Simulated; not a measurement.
**Sm3H2: one candidate of a structure search**

Aim: relax a trial structure of Sm3H2 and see where it ends.

Computed with an electronic-structure code (DFT PBE, scalar-relativistic, plane waves, PAW; 4f electrons in the core of a trivalent norm-conserving potential, unless a step's input says otherwise).

## Step 1: The structure to begin with

The structure is trigonal, space group P-3m1 (No. 164). Conventional cell: a = 4.410 Å, b = 4.410 Å, c = 5.329 Å, α = 90.00°, β = 90.00°, γ = 120.00°. Sm (site symmetry 3m) has 5 H at 2.64 to 2.79 Å and 3 Sm at 2.99 Å in its first shell of neighbours. Sm (site symmetry -3m) has 6 H at 2.65 Å in its first shell of neighbours. H (site symmetry 3m) is surrounded by 8 Sm at 2.64 to 2.79 Å.

Structure file:

```
Sm H
1.0
     4.40977    0.00000    0.00000
    -2.20488    3.81897    0.00000
     0.00000    0.00000    5.32907
Sm H
3 2
Direct
  0.66667 0.33333 0.35366
  0.33333 0.66667 0.64634
  0.00000 0.00000 0.00000
  0.66667 0.33333 0.85906
  0.33333 0.66667 0.14094
```

A structure generator made this guess: species swapped into a database cell of In3Ni2 (P-3m1, No. 164), with Sm on the In sites and H on the Ni sites. Its size is a rough estimate.

## Step 2: Probe: one point on a coarse mesh

input.yaml

```yaml
crystal:
  lattice:
    - [4.40976623, 0.0, 0.0]
    - [-2.20488312, 3.81896958, 0.0]
    - [0.0, 0.0, 5.32907455]
  atoms:
    - { symbol: Sm, position: [0.66666667, 0.33333333, 0.35366103] }
    - { symbol: Sm, position: [0.33333333, 0.66666667, 0.64633897] }
    - { symbol: Sm, position: [0.0, 0.0, 0.0] }
    - { symbol: H, position: [0.66666667, 0.33333333, 0.85905623] }
    - { symbol: H, position: [0.33333333, 0.66666667, 0.14094377] }
basis:
  ecutwfc: 690
kpoints:
  mp_grid: { grid: [6, 6, 4] }
hamiltonian:
  xc: pbe
  pseudopotentials:
    kind: paw
    paw: { Sm: "pseudopotentials/pbe/nc/lanthanide_3plus/Sm.nc.paw" }
scf:
  occupations: { method: gaussian, width: 0.1 }
  lower_state_search: "off"
output:
  forces: true
  stress: true
  eigenvalues: true
```

Started as:

```console
$ dft run input.yaml --threads 1 --pin off --max-ram 2560MiB --backend cpu --events-out ev --progress --plain --runs-dir out
```

Log, cut to the lines that bear on the results:

```text
[...]
SCF converged after 7 iterations
Free energy (F): -3300.754156 eV
[...]
E sigma→0 (E₀):  -3300.743351 eV
Entropy (-TS):   -0.021610 eV (-4.322 meV/atom)
Fermi energy:    12.570053 eV
[...]
--- Forces (eV/Å), atoms counted from 1 ---
  atom   1  Sm     0.00000000     0.00000000    -0.54744670
  atom   2  Sm    -0.00000000    -0.00000000     0.54744670
  atom   3  Sm     0.00000000     0.00000000     0.00000000
  atom   4  H     -0.00000000     0.00000000    -0.07957001
  atom   5  H      0.00000000    -0.00000000     0.07957001
[...]
--- Stress (GPa, compression-positive) ---
        6.093795      -0.000000      -0.000000
        0.000000       6.093795      -0.000000
       -0.000000      -0.000000       3.131242
  P = ⅓ Tr σ = 5.1063 GPa (51.063 kbar)
--- Band table (eV; the first three rows and the last of 24) ---
  k-point 0: bands = ["-28.6592", "-28.2867", "-28.1569", "-8.3653", "-8.3653", "-8.2794", "-8.2500", "-8.1076", "-8.1076", "-7.2522", "-7.1788", "-7.1788", "5.6974", "8.1957", "10.4975", "11.2354", "11.2354", "12.2645", "12.2645", "12.4504", "12.4504", "15.6503", "17.4534"]
[...]
```

Run time: 5.7 s. Hardware: 1 thread of Arm Neoverse V1, shared host; peak memory 0.37 GiB.

From the probe: pressure 5.1 GPa, largest force 0.55 eV/Å, gap on this mesh none (metal). A guess like this is first relaxed loosely on the coarse mesh.

(Continued in part 2 of 3.)
